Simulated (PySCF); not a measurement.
# Db⁹⁸⁺, Db⁹⁹⁺: ionisation energy in even-tempered 17s13p5d5f4g

Aim: the ionisation energy of dubnium from differences of total energies, at each level of theory, and how far each lands from the tabulated value where there is one.

Program: PySCF 2.14.0. Level of theory: unrestricted determinants in a Gaussian basis, no spin-orbit coupling in the energies. These are calculated values, not measurements, unless marked.

## (1) What is computed

- Element: dubnium (Z = 105)
- Basis: an uncontracted even-tempered set (17 s from 99 bohr⁻², ratio 2.2; 13 p from 130 bohr⁻², ratio 2.2; 5 d from 470 bohr⁻², ratio 2.4; 5 f from 700 bohr⁻², ratio 2.4; 4 g from 1100 bohr⁻², ratio 2.4)
- Hamiltonian: the spin-free X2C one-electron Hamiltonian (Gaussian nucleus)
- State 1: Db⁹⁸⁺: [He] 2s2 2p3, high-spin 4S determinant
- State 2: Db⁹⁹⁺: [He] 2s2 2p2, high-spin 3P determinant
- Methods: UHF, LDA, PBE, PBE0, r2SCAN, r2SCANh, M06-2X, MP2
- Core shells frozen in the correlated runs: all electrons: nothing (for Db⁹⁸⁺)

Outer shells as boxes (Hund's rule):

Db98+ [He] 2s2 2p3
```
[He] core
2s [↑↓]
2p [↑ ][↑ ][↑ ]
```

Db99+ [He] 2s2 2p2
```
[He] core
2s [↑↓]
2p [↑ ][↑ ][  ]
```

One driver process ran all states and methods and kept the integrals in memory. Each run is shown as a PySCF script that sums up its settings (the driver passes frozen orbitals as a list and adds second-order terms of double hybrids); the logs are those of the runs themselves. The driver starts from symmetry-adapted Hartree-Fock orbitals, holds the occupation by maximum overlap and uses a logarithmic radial grid for functionals, so a plain start would take other cycles.

The integrals over 152 functions and the set-up took 2.3 s of CPU time.

## (2) Db⁹⁸⁺: the ladder of methods

#### UHF

File input.py:

```python
from pyscf import gto, scf, dft, mp, cc
mol = gto.M(atom="Db 0 0 0", charge=98, spin=3, symmetry="D2h",
            basis=gto.etbs([(0, 17, 99, 2.2), (1, 13, 130, 2.2), (2, 5, 470, 2.4), (3, 5, 700, 2.4), (4, 4, 1100, 2.4)]),
            nucmod="G")
mf = scf.UHF(mol).sfx2c1e()
mf.irrep_nelec = {'Ag': (2, 2), 'B1u': (1, 0), 'B2u': (1, 0), 'B3u': (1, 0)}
mf.kernel()
```

Standard output:

```text
damping factor = 0
level_shift factor = 0
DIIS = <class 'pyscf.scf.diis.CDIIS'>
diis_start_cycle = 1
diis_space = 10
diis_damp = 0
SCF conv_tol = 1e-09
SCF conv_tol_grad = None
number electrons alpha = 5  beta = 2
cycle= 1 E= -20837.5899281221  delta_E= 7.28e-12  |g|= 2.41e-07  |ddm|= 1.35e-08
converged SCF energy = -20837.5899281221  <S^2> = 3.750006  2S+1 = 4.000003
```

It used 37 s of CPU time after the integrals (shared host).

The occupied shells:

```csv
shell,electrons,mean orbital energy (eV),spread (eV),rms radius (bohr)
1s α,1,-175262.8,0,0.0122
1s β,1,-175120.3,0,0.0122
2s α,1,-44141.6,0,0.0488
2s β,1,-43826.8,0,0.0488
2p α,3,-37595.5,0,0.0474
```

⟨S²⟩ = 3.750, ⟨L²⟩ = 0.00.

Spin-orbit constants on these orbitals (cm⁻¹; bare nucleus, screened nucleus, mean field): 2p 35890000, 35200000, 35130000.

The p, d and f levels are scalar averages; spin-orbit coupling splits them strongly at this Z. Spin-orbit coupling is strong in this species (close to jj coupling), so the high-spin LS determinant is a model state, not a physical level.

#### LDA

input.py, as changed from the run before:

```diff
@@ -4,3 +4,3 @@
             nucmod="G")
-mf = scf.UHF(mol).sfx2c1e()
+mf = dft.UKS(mol, xc="LDA,VWN").sfx2c1e()
 mf.irrep_nelec = {'Ag': (2, 2), 'B1u': (1, 0), 'B2u': (1, 0), 'B3u': (1, 0)}
```

Standard output:

```text
damping factor = 0
level_shift factor = 0
DIIS = <class 'pyscf.scf.diis.CDIIS'>
diis_start_cycle = 1
diis_space = 10
diis_damp = 0
SCF conv_tol = 1e-09
SCF conv_tol_grad = None
number electrons alpha = 5  beta = 2
XC functionals = LDA,VWN
    P. A. M. Dirac.,  Math. Proc. Cambridge Philos. Soc. 26, 376 (1930)
    F. Bloch.,  Z. Phys. 57, 545 (1929)
    S. H. Vosko, L. Wilk, and M. Nusair.,  Can. J. Phys. 58, 1200 (1980)
cycle= 1 E= -20823.5761992108  delta_E= -0.0224  |g|= 0.0893  |ddm|= 0.00418
cycle= 2 E= -20823.5762010212  delta_E= -1.81e-06  |g|= 0.00186  |ddm|= 4.38e-05
cycle= 3 E= -20823.5762010224  delta_E= -1.17e-09  |g|= 8.43e-06  |ddm|= 1.15e-06
cycle= 4 E= -20823.5762010224  delta_E= 1.46e-11  |g|= 3e-08  |ddm|= 7.81e-09
converged SCF energy = -20823.5762010224  <S^2> = 3.7500023  2S+1 = 4.0000012
```

CPU time 0.87 s on a shared host, the integrals not counted.

#### PBE

input.py, as changed from the run before:

```diff
@@ -4,3 +4,3 @@
             nucmod="G")
-mf = dft.UKS(mol, xc="LDA,VWN").sfx2c1e()
+mf = dft.UKS(mol, xc="PBE").sfx2c1e()
 mf.irrep_nelec = {'Ag': (2, 2), 'B1u': (1, 0), 'B2u': (1, 0), 'B3u': (1, 0)}
```

Standard output:

```text
damping factor = 0
level_shift factor = 0
DIIS = <class 'pyscf.scf.diis.CDIIS'>
diis_start_cycle = 1
diis_space = 10
diis_damp = 0
SCF conv_tol = 1e-09
SCF conv_tol_grad = None
number electrons alpha = 5  beta = 2
XC functionals = PBE
    J. P. Perdew, K. Burke, and M. Ernzerhof.,  Phys. Rev. Lett. 77, 3865 (1996)
    J. P. Perdew, K. Burke, and M. Ernzerhof.,  Phys. Rev. Lett. 78, 1396 (1997)
    J. P. Perdew, K. Burke, and M. Ernzerhof.,  Phys. Rev. Lett. 77, 3865 (1996)
    J. P. Perdew, K. Burke, and M. Ernzerhof.,  Phys. Rev. Lett. 78, 1396 (1997)
cycle= 1 E= -20844.0355416584  delta_E= -0.034  |g|= 0.0753  |ddm|= 0.00366
cycle= 2 E= -20844.0355421845  delta_E= -5.26e-07  |g|= 0.00101  |ddm|= 1.7e-05
cycle= 3 E= -20844.0355421847  delta_E= -1.71e-10  |g|= 8.48e-06  |ddm|= 4.35e-07
converged SCF energy = -20844.0355421847  <S^2> = 3.7500027  2S+1 = 4.0000013
```

It used 0.95 s of CPU time after the integrals (shared host).

#### PBE0

input.py, as changed from the run before:

```diff
@@ -4,3 +4,3 @@
             nucmod="G")
-mf = dft.UKS(mol, xc="PBE").sfx2c1e()
+mf = dft.UKS(mol, xc="PBE0").sfx2c1e()
 mf.irrep_nelec = {'Ag': (2, 2), 'B1u': (1, 0), 'B2u': (1, 0), 'B3u': (1, 0)}
```

Standard output:

```text
damping factor = 0
level_shift factor = 0
DIIS = <class 'pyscf.scf.diis.CDIIS'>
diis_start_cycle = 1
diis_space = 10
diis_damp = 0
SCF conv_tol = 1e-09
SCF conv_tol_grad = None
number electrons alpha = 5  beta = 2
XC functionals = PBE0
    C. Adamo and V. Barone.,  J. Chem. Phys. 110, 6158 (1999)
    M. Ernzerhof and G. E. Scuseria.,  J. Chem. Phys. 110, 5029 (1999)
cycle= 1 E= -20842.4702511508  delta_E= -0.0191  |g|= 0.0466  |ddm|= 0.00272
cycle= 2 E= -20842.4702513925  delta_E= -2.42e-07  |g|= 0.000535  |ddm|= 1.27e-05
cycle= 3 E= -20842.4702513925  delta_E= -4.37e-11  |g|= 4.56e-06  |ddm|= 2.46e-07
converged SCF energy = -20842.4702513925  <S^2> = 3.7500033  2S+1 = 4.0000017
```

It used 3 s of CPU time after the integrals (shared host).

#### r2SCAN

input.py, as changed from the run before:

```diff
@@ -4,3 +4,3 @@
             nucmod="G")
-mf = dft.UKS(mol, xc="PBE0").sfx2c1e()
+mf = dft.UKS(mol, xc="R2SCAN").sfx2c1e()
 mf.irrep_nelec = {'Ag': (2, 2), 'B1u': (1, 0), 'B2u': (1, 0), 'B3u': (1, 0)}
```

Standard output:

```text
damping factor = 0
level_shift factor = 0
DIIS = <class 'pyscf.scf.diis.CDIIS'>
diis_start_cycle = 1
diis_space = 10
diis_damp = 0
SCF conv_tol = 1e-09
SCF conv_tol_grad = None
number electrons alpha = 5  beta = 2
XC functionals = R2SCAN
    J. W. Furness, A. D. Kaplan, J. Ning, J. P. Perdew, and J. Sun.,  J. Phys. Chem. Lett. 11, 8208-8215 (2020)
    J. W. Furness, A. D. Kaplan, J. Ning, J. P. Perdew, and J. Sun.,  J. Phys. Chem. Lett. 11, 9248-9248 (2020)
    J. W. Furness, A. D. Kaplan, J. Ning, J. P. Perdew, and J. Sun.,  J. Phys. Chem. Lett. 11, 8208-8215 (2020)
    J. W. Furness, A. D. Kaplan, J. Ning, J. P. Perdew, and J. Sun.,  J. Phys. Chem. Lett. 11, 9248-9248 (2020)
cycle= 1 E= -20841.9906419705  delta_E= -0.0147  |g|= 0.0528  |ddm|= 0.00385
cycle= 2 E= -20841.9906422164  delta_E= -2.46e-07  |g|= 0.000574  |ddm|= 1.67e-05
cycle= 3 E= -20841.9906422165  delta_E= -5.82e-11  |g|= 7.54e-06  |ddm|= 2.57e-07
converged SCF energy = -20841.9906422165  <S^2> = 3.7500044  2S+1 = 4.0000022
```

CPU time 1.5 s on a shared host, the integrals not counted.

#### r2SCANh

input.py, as changed from the run before:

```diff
@@ -4,3 +4,3 @@
             nucmod="G")
-mf = dft.UKS(mol, xc="R2SCAN").sfx2c1e()
+mf = dft.UKS(mol, xc="HYB_MGGA_XC_R2SCANH").sfx2c1e()
 mf.irrep_nelec = {'Ag': (2, 2), 'B1u': (1, 0), 'B2u': (1, 0), 'B3u': (1, 0)}
```

Standard output:

```text
damping factor = 0
level_shift factor = 0
DIIS = <class 'pyscf.scf.diis.CDIIS'>
diis_start_cycle = 1
diis_space = 10
diis_damp = 0
SCF conv_tol = 1e-09
SCF conv_tol_grad = None
number electrons alpha = 5  beta = 2
XC functionals = HYB_MGGA_XC_R2SCANH
    M. Bursch, H. Neugebauer, S. Ehlert, and S. Grimme.,  J. Chem. Phys. 156, 134105 (2022)
cycle= 1 E= -20841.5731806802  delta_E= -0.0119  |g|= 0.0451  |ddm|= 0.00346
cycle= 2 E= -20841.5731808705  delta_E= -1.9e-07  |g|= 0.000462  |ddm|= 1.52e-05
cycle= 3 E= -20841.5731808705  delta_E= -4.73e-11  |g|= 5.88e-06  |ddm|= 2.03e-07
converged SCF energy = -20841.5731808705  <S^2> = 3.7500045  2S+1 = 4.0000023
```

It used 3.6 s of CPU time after the integrals (shared host).

#### M06-2X

input.py, as changed from the run before:

```diff
@@ -4,3 +4,3 @@
             nucmod="G")
-mf = dft.UKS(mol, xc="HYB_MGGA_XC_R2SCANH").sfx2c1e()
+mf = dft.UKS(mol, xc="M062X").sfx2c1e()
 mf.irrep_nelec = {'Ag': (2, 2), 'B1u': (1, 0), 'B2u': (1, 0), 'B3u': (1, 0)}
```

Standard output:

```text
damping factor = 0
level_shift factor = 0
DIIS = <class 'pyscf.scf.diis.CDIIS'>
diis_start_cycle = 1
diis_space = 10
diis_damp = 0
SCF conv_tol = 1e-09
SCF conv_tol_grad = None
number electrons alpha = 5  beta = 2
XC functionals = M062X
    Y. Zhao and D. G. Truhlar.,  Theor. Chem. Acc. 120, 215 (2008)
    Y. Zhao and D. G. Truhlar.,  Theor. Chem. Acc. 120, 215 (2008)
cycle= 1 E= -20844.8725776888  delta_E= -0.0241  |g|= 0.259  |ddm|= 0.00371
cycle= 2 E= -20844.8725786549  delta_E= -9.66e-07  |g|= 0.00301  |ddm|= 4.06e-05
cycle= 3 E= -20844.8725786551  delta_E= -1.82e-10  |g|= 1.99e-05  |ddm|= 4.1e-07
converged SCF energy = -20844.8725786551  <S^2> = 3.7500026  2S+1 = 4.0000013
```

It used 3.6 s of CPU time after the integrals (shared host).

#### MP2 (all electrons)

input.py, as changed from the run before:

```diff
@@ -4,4 +4,5 @@
             nucmod="G")
-mf = dft.UKS(mol, xc="M062X").sfx2c1e()
+mf = scf.UHF(mol).sfx2c1e()
 mf.irrep_nelec = {'Ag': (2, 2), 'B1u': (1, 0), 'B2u': (1, 0), 'B3u': (1, 0)}
 mf.kernel()
+mp.UMP2(mf, frozen=[[148, 149, 150, 151], [148, 149, 150, 151]]).kernel()
```

This step left no log, only its results.

It used 4.2 s of CPU time after the integrals (shared host).

With 7 electrons correlated, the MP2 correlation energy is -0.35259 hartree (-0.06604 same spin, -0.28656 opposite spin); the SCS form gives -0.36588. Largest pairs of shells: 2s-2p -0.1147, 1s-1s -0.1034, 1s-2s -0.0422, 2p-2p -0.0367, 1s-2p -0.0335.

At this charge the one-electron X2C treatment keeps the bare 1/r₁₂, with no two-electron picture change or Breit term, which inflates the 1s pair energies well beyond their four-component values.

Radial density 4πr²ρ of Db⁹⁸⁺ at UHF, without picture-change correction:

```csv
r (bohr),density,spin density
0.000235,18.7,0.000
0.000395,32.2,0.001
0.000664,52.9,0.011
0.00112,83.1,0.046
0.00188,121,0.186
0.00316,157,0.750
0.00531,170,2.932
0.00894,137,10.340
0.0150,90.7,29.758
0.0253,98.8,58.200
0.0425,102,57.186
0.0716,29.9,17.110
0.120,1.04,0.676
0.202,0.00125,0.001
```

## (3) Db⁹⁹⁺

#### UHF

File input.py:

```python
from pyscf import gto, scf, dft, mp, cc
mol = gto.M(atom="Db 0 0 0", charge=99, spin=2, symmetry="D2h",
            basis=gto.etbs([(0, 17, 99, 2.2), (1, 13, 130, 2.2), (2, 5, 470, 2.4), (3, 5, 700, 2.4), (4, 4, 1100, 2.4)]),
            nucmod="G")
mf = scf.UHF(mol).sfx2c1e()
mf.irrep_nelec = {'Ag': (2, 2), 'B1u': (1, 0), 'B2u': (1, 0)}
mf.kernel()
```

Standard output:

```text
damping factor = 0
level_shift factor = 0
DIIS = <class 'pyscf.scf.diis.CDIIS'>
diis_start_cycle = 1
diis_space = 10
diis_damp = 0
SCF conv_tol = 1e-09
SCF conv_tol_grad = None
number electrons alpha = 4  beta = 2
cycle= 1 E= -19456.0628508684  delta_E= -0.00445  |g|= 0.0359  |ddm|= 0.00133
cycle= 2 E= -19456.0628516396  delta_E= -7.71e-07  |g|= 0.000491  |ddm|= 2.01e-05
cycle= 3 E= -19456.0628516398  delta_E= -1.56e-10  |g|= 6.81e-07  |ddm|= 3.03e-07
converged SCF energy = -19456.0628516398  <S^2> = 2.000008  2S+1 = 3.0000054
```

CPU time 40 s on a shared host, the integrals not counted.

The occupied shells:

```csv
shell,electrons,mean orbital energy (eV),spread (eV),rms radius (bohr)
1s α,1,-176015.7,0,0.0122
1s β,1,-175919.8,0,0.0122
2s α,1,-44600.6,0,0.0486
2s β,1,-44390.2,0,0.0486
2p α,2,-38122.0,0,0.0471
```

⟨S²⟩ = 2.000, ⟨L²⟩ = 2.00.

Spin-orbit constants on these orbitals (cm⁻¹; bare nucleus, screened nucleus, mean field): 2p 36220000, 35530000, 35470000. To first order in LS coupling the lowest level has J = 0 and lies 4400 eV below the centre of the term.

Spin-orbit coupling is strong in this species (close to jj coupling), so the high-spin LS determinant is a model state, not a physical level.

#### LDA

input.py, as changed from the run before:

```diff
@@ -4,3 +4,3 @@
             nucmod="G")
-mf = scf.UHF(mol).sfx2c1e()
+mf = dft.UKS(mol, xc="LDA,VWN").sfx2c1e()
 mf.irrep_nelec = {'Ag': (2, 2), 'B1u': (1, 0), 'B2u': (1, 0)}
```

Standard output:

```text
damping factor = 0
level_shift factor = 0
DIIS = <class 'pyscf.scf.diis.CDIIS'>
diis_start_cycle = 1
diis_space = 10
diis_damp = 0
SCF conv_tol = 1e-09
SCF conv_tol_grad = None
number electrons alpha = 4  beta = 2
XC functionals = LDA,VWN
    P. A. M. Dirac.,  Math. Proc. Cambridge Philos. Soc. 26, 376 (1930)
    F. Bloch.,  Z. Phys. 57, 545 (1929)
    S. H. Vosko, L. Wilk, and M. Nusair.,  Can. J. Phys. 58, 1200 (1980)
cycle= 1 E= -19442.5639961748  delta_E= -0.0226  |g|= 0.0869  |ddm|= 0.00348
cycle= 2 E= -19442.5639976503  delta_E= -1.48e-06  |g|= 0.00156  |ddm|= 3.75e-05
cycle= 3 E= -19442.5639976509  delta_E= -6.48e-10  |g|= 4.34e-06  |ddm|= 8.51e-07
converged SCF energy = -19442.5639976509  <S^2> = 2.0000022  2S+1 = 3.0000015
```

CPU time 0.72 s on a shared host, the integrals not counted.

#### PBE

input.py, as changed from the run before:

```diff
@@ -4,3 +4,3 @@
             nucmod="G")
-mf = dft.UKS(mol, xc="LDA,VWN").sfx2c1e()
+mf = dft.UKS(mol, xc="PBE").sfx2c1e()
 mf.irrep_nelec = {'Ag': (2, 2), 'B1u': (1, 0), 'B2u': (1, 0)}
```

Standard output:

```text
damping factor = 0
level_shift factor = 0
DIIS = <class 'pyscf.scf.diis.CDIIS'>
diis_start_cycle = 1
diis_space = 10
diis_damp = 0
SCF conv_tol = 1e-09
SCF conv_tol_grad = None
number electrons alpha = 4  beta = 2
XC functionals = PBE
    J. P. Perdew, K. Burke, and M. Ernzerhof.,  Phys. Rev. Lett. 77, 3865 (1996)
    J. P. Perdew, K. Burke, and M. Ernzerhof.,  Phys. Rev. Lett. 78, 1396 (1997)
    J. P. Perdew, K. Burke, and M. Ernzerhof.,  Phys. Rev. Lett. 77, 3865 (1996)
    J. P. Perdew, K. Burke, and M. Ernzerhof.,  Phys. Rev. Lett. 78, 1396 (1997)
cycle= 1 E= -19462.8311356  delta_E= -0.035  |g|= 0.0746  |ddm|= 0.00339
cycle= 2 E= -19462.8311361719  delta_E= -5.72e-07  |g|= 0.000976  |ddm|= 1.88e-05
cycle= 3 E= -19462.8311361721  delta_E= -1.93e-10  |g|= 6.51e-06  |ddm|= 4.14e-07
converged SCF energy = -19462.8311361721  <S^2> = 2.000003  2S+1 = 3.000002
```

CPU time 0.89 s on a shared host, the integrals not counted.

#### PBE0

input.py, as changed from the run before:

```diff
@@ -4,3 +4,3 @@
             nucmod="G")
-mf = dft.UKS(mol, xc="PBE").sfx2c1e()
+mf = dft.UKS(mol, xc="PBE0").sfx2c1e()
 mf.irrep_nelec = {'Ag': (2, 2), 'B1u': (1, 0), 'B2u': (1, 0)}
```

Standard output:

```text
damping factor = 0
level_shift factor = 0
DIIS = <class 'pyscf.scf.diis.CDIIS'>
diis_start_cycle = 1
diis_space = 10
diis_damp = 0
SCF conv_tol = 1e-09
SCF conv_tol_grad = None
number electrons alpha = 4  beta = 2
XC functionals = PBE0
    C. Adamo and V. Barone.,  J. Chem. Phys. 110, 6158 (1999)
    M. Ernzerhof and G. E. Scuseria.,  J. Chem. Phys. 110, 5029 (1999)
cycle= 1 E= -19461.1734649349  delta_E= -0.0208  |g|= 0.0477  |ddm|= 0.00261
cycle= 2 E= -19461.1734652742  delta_E= -3.39e-07  |g|= 0.000507  |ddm|= 1.44e-05
cycle= 3 E= -19461.1734652742  delta_E= -3.64e-11  |g|= 4.15e-06  |ddm|= 2.16e-07
converged SCF energy = -19461.1734652742  <S^2> = 2.000004  2S+1 = 3.0000026
```

CPU time 3.7 s on a shared host, the integrals not counted.

#### r2SCAN

input.py, as changed from the run before:

```diff
@@ -4,3 +4,3 @@
             nucmod="G")
-mf = dft.UKS(mol, xc="PBE0").sfx2c1e()
+mf = dft.UKS(mol, xc="R2SCAN").sfx2c1e()
 mf.irrep_nelec = {'Ag': (2, 2), 'B1u': (1, 0), 'B2u': (1, 0)}
```

Standard output:

```text
damping factor = 0
level_shift factor = 0
DIIS = <class 'pyscf.scf.diis.CDIIS'>
diis_start_cycle = 1
diis_space = 10
diis_damp = 0
SCF conv_tol = 1e-09
SCF conv_tol_grad = None
number electrons alpha = 4  beta = 2
XC functionals = R2SCAN
    J. W. Furness, A. D. Kaplan, J. Ning, J. P. Perdew, and J. Sun.,  J. Phys. Chem. Lett. 11, 8208-8215 (2020)
    J. W. Furness, A. D. Kaplan, J. Ning, J. P. Perdew, and J. Sun.,  J. Phys. Chem. Lett. 11, 9248-9248 (2020)
    J. W. Furness, A. D. Kaplan, J. Ning, J. P. Perdew, and J. Sun.,  J. Phys. Chem. Lett. 11, 8208-8215 (2020)
    J. W. Furness, A. D. Kaplan, J. Ning, J. P. Perdew, and J. Sun.,  J. Phys. Chem. Lett. 11, 9248-9248 (2020)
cycle= 1 E= -19460.3998806877  delta_E= -0.0176  |g|= 0.0539  |ddm|= 0.00379
cycle= 2 E= -19460.399881051  delta_E= -3.63e-07  |g|= 0.000521  |ddm|= 1.76e-05
cycle= 3 E= -19460.3998810511  delta_E= -7.64e-11  |g|= 6.25e-06  |ddm|= 2.08e-07
converged SCF energy = -19460.3998810511  <S^2> = 2.0000055  2S+1 = 3.0000037
```

It used 2 s of CPU time after the integrals (shared host).

#### r2SCANh

input.py, as changed from the run before:

```diff
@@ -4,3 +4,3 @@
             nucmod="G")
-mf = dft.UKS(mol, xc="R2SCAN").sfx2c1e()
+mf = dft.UKS(mol, xc="HYB_MGGA_XC_R2SCANH").sfx2c1e()
 mf.irrep_nelec = {'Ag': (2, 2), 'B1u': (1, 0), 'B2u': (1, 0)}
```

Standard output:

```text
damping factor = 0
level_shift factor = 0
DIIS = <class 'pyscf.scf.diis.CDIIS'>
diis_start_cycle = 1
diis_space = 10
diis_damp = 0
SCF conv_tol = 1e-09
SCF conv_tol_grad = None
number electrons alpha = 4  beta = 2
XC functionals = HYB_MGGA_XC_R2SCANH
    M. Bursch, H. Neugebauer, S. Ehlert, and S. Grimme.,  J. Chem. Phys. 156, 134105 (2022)
cycle= 1 E= -19459.9844496384  delta_E= -0.015  |g|= 0.0475  |ddm|= 0.00345
cycle= 2 E= -19459.9844499829  delta_E= -3.45e-07  |g|= 0.000428  |ddm|= 1.67e-05
cycle= 3 E= -19459.984449983  delta_E= -3.64e-11  |g|= 5.09e-06  |ddm|= 1.68e-07
converged SCF energy = -19459.984449983  <S^2> = 2.0000058  2S+1 = 3.0000038
```

It used 5.2 s of CPU time after the integrals (shared host).

#### M06-2X

input.py, as changed from the run before:

```diff
@@ -4,3 +4,3 @@
             nucmod="G")
-mf = dft.UKS(mol, xc="HYB_MGGA_XC_R2SCANH").sfx2c1e()
+mf = dft.UKS(mol, xc="M062X").sfx2c1e()
 mf.irrep_nelec = {'Ag': (2, 2), 'B1u': (1, 0), 'B2u': (1, 0)}
```

Standard output:

```text
damping factor = 0
level_shift factor = 0
DIIS = <class 'pyscf.scf.diis.CDIIS'>
diis_start_cycle = 1
diis_space = 10
diis_damp = 0
SCF conv_tol = 1e-09
SCF conv_tol_grad = None
number electrons alpha = 4  beta = 2
XC functionals = M062X
    Y. Zhao and D. G. Truhlar.,  Theor. Chem. Acc. 120, 215 (2008)
    Y. Zhao and D. G. Truhlar.,  Theor. Chem. Acc. 120, 215 (2008)
cycle= 1 E= -19463.6135161545  delta_E= -0.0248  |g|= 0.257  |ddm|= 0.00311
cycle= 2 E= -19463.613516984  delta_E= -8.3e-07  |g|= 0.00294  |ddm|= 3.16e-05
cycle= 3 E= -19463.6135169841  delta_E= -1.06e-10  |g|= 1.49e-05  |ddm|= 3.02e-07
converged SCF energy = -19463.6135169841  <S^2> = 2.0000037  2S+1 = 3.0000025
```

It used 6.5 s of CPU time after the integrals (shared host).

#### MP2 (all electrons)

input.py, as changed from the run before:

```diff
@@ -4,4 +4,5 @@
             nucmod="G")
-mf = dft.UKS(mol, xc="M062X").sfx2c1e()
+mf = scf.UHF(mol).sfx2c1e()
 mf.irrep_nelec = {'Ag': (2, 2), 'B1u': (1, 0), 'B2u': (1, 0)}
 mf.kernel()
+mp.UMP2(mf, frozen=[[148, 149, 150, 151], [148, 149, 150, 151]]).kernel()
```

The driver printed no log here.

It used 5.8 s of CPU time after the integrals (shared host).

With 6 electrons correlated, the MP2 correlation energy is -0.31878 hartree (-0.03741 same spin, -0.28137 opposite spin); the SCS form gives -0.35011. Largest pairs of shells: 1s-1s -0.1047, 2s-2p -0.0825, 2s-2s -0.0521, 1s-2s -0.0443, 1s-2p -0.0230.

Radial density 4πr²ρ of Db⁹⁹⁺ at UHF, without picture-change correction:

```csv
r (bohr),density,spin density
0.000235,18.8,0.000
0.000395,32.2,0.001
0.000664,53.0,0.008
0.00112,83.2,0.031
0.00188,121,0.126
0.00316,157,0.506
0.00531,169,1.979
0.00894,134,6.975
0.0150,81.0,20.051
0.0253,80.0,39.101
0.0425,82.9,38.160
0.0716,23.9,11.253
0.120,0.781,0.432
0.202,0.000841,0.001
```

## (4) Orbital energies side by side

Highest occupied Hartree-Fock shell of each state: Db⁹⁸⁺ 2p α at -37595.5 eV; Db⁹⁹⁺ 2p α at -38122.0 eV.

## (5) The energy differences

Ionisation energy: Db⁹⁸⁺ [He] 2s2 2p3 (4S) → Db⁹⁹⁺ [He] 2s2 2p2 (3P).

```csv
method,value (eV),less the reference (eV),"CPU time, both states (s)"
UHF,37593.3,+2293.3,77
LDA,37579.3,+2279.3,1.6
PBE,37584.5,+2284.5,1.8
PBE0,37587.0,+2287.0,6.7
r2SCAN,37595.0,+2295.0,3.5
r2SCANh,37594.9,+2294.9,8.9
M06-2X,37586.0,+2286.0,10
MP2 (all electrons),37594.2,+2294.2,87
SCS-MP2 (all electrons),37593.7,+2293.7,87
```

Reference: 35300 ± 500 eV (theoretical estimate listed by NIST; NIST Atomic Spectra Database, ionization energies). Spin-orbit coupling is strong in these open shells (close to jj coupling). The scalar numbers leave it out, so it can dominate the gap to the real levels. The tabulated ground level of one species does not belong to the high-spin term computed here, so part of the gap to the reference is the choice of state. For this ion Breit and QED terms and the two-electron picture change, all absent here, are large against electron correlation.

Times are CPU seconds on a shared host without the integrals; correlated rows include their Hartree-Fock run, whose time holds the symmetry-adapted start and any spin-orbit constants, while functionals begin from orbitals already made.

## (6) Results

| quantity | value |
| --- | --- |
| ionisation energy, Db⁹⁸⁺ | UHF 37593.3, MP2 (all electrons) 37594.2 eV; reference 35300 ± 500 |

The methods span 15.743 eV, from LDA (37579.3) to r2SCAN (37595.0). The reference is uncertain or not like for like (spin-orbit coupling or other relativistic terms), so no ranking of close methods is drawn. The basis is finite, and no extrapolation was made.
